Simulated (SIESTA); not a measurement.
The system is MnCo.

```
CELL_PARAMETERS angstrom
2.85360 0.00000 0.00000
0.00000 2.85360 0.00000
0.00000 0.00000 2.85360
ATOMIC_POSITIONS crystal
Co 0.50000 0.50000 0.50000
Mn 0.00000 0.00000 0.00000
```

The cell comes from a database or a generator and needn't be the stable form of this composition.

| Item | Value |
| --- | --- |
| Program | SIESTA 5.4.2 |
| Task | single point |
| Functional | PBE |
| Potentials or basis | PseudoDojo 0.4 standard (PBE files) |
| Basis | DZP (energy shift 0.003 Ry; two zetas on semicore shells) |
| Grid cutoff | 800 Ry |
| Energy shift | 0.003 Ry |
| k mesh | 9 × 9 × 9 |
| Occupations | fermi-dirac, width 0.05 eV |
| Spin | collinear spin, ferromagnetic start |
| Starting moments | [2.0, 4.0] μB |

On this cell: pressure -1.1 GPa; largest force zero by symmetry; net moment 4.03 μB per cell; site moments Co +1.08; Mn +2.95 μB; band gap on the k mesh none (metal or under the smearing width).

The same run follows on a disturbed copy (atoms moved at random, drawn with an rms of 0.05 Å):

```xyz
2
Lattice="2.8536 0.0000 0.0000 0.0000 2.8536 0.0000 0.0000 0.0000 2.8536" Properties=species:S:1:pos:R:3 pbc="T T T"
Co    1.4243    1.4393    1.3984
Mn   -0.0262    0.0121   -0.0093
```

Q: What changes?

A: The energy (extrapolated to zero smearing) moves by +1.7 meV/atom; pressure -1.2 GPa; largest force 0.230 eV/Å; net moment 4.03 μB per cell; site moments Co +1.08; Mn +2.95 μB; band gap on the k mesh none (metal or under the smearing width).

Forces on the atoms (eV/Å):
```
Co  -0.179 -0.005  0.144
Mn   0.178 -0.001 -0.140
```

Stress tensor (GPa, compression positive):
```
-1.25  0.01 -0.07
 0.01 -1.14 -0.03
-0.07 -0.03 -1.18
```

Caveats: short orbitals over semicore shells can move pressures by several GPa; the basis of atomic orbitals isn't converged, which shifts pressures, moduli and gaps.

Of two timed runs behind this (PBE single point; inputs of 2 atoms), the shorter needed 95 s of wall time and the longer 98 s, on one thread of Intel Xeon 6975P-C (Granite Rapids). Launch command of the longer: `siesta < MnCo.fdf > MnCo.out 2>&1`. The hosts were shared with other jobs.
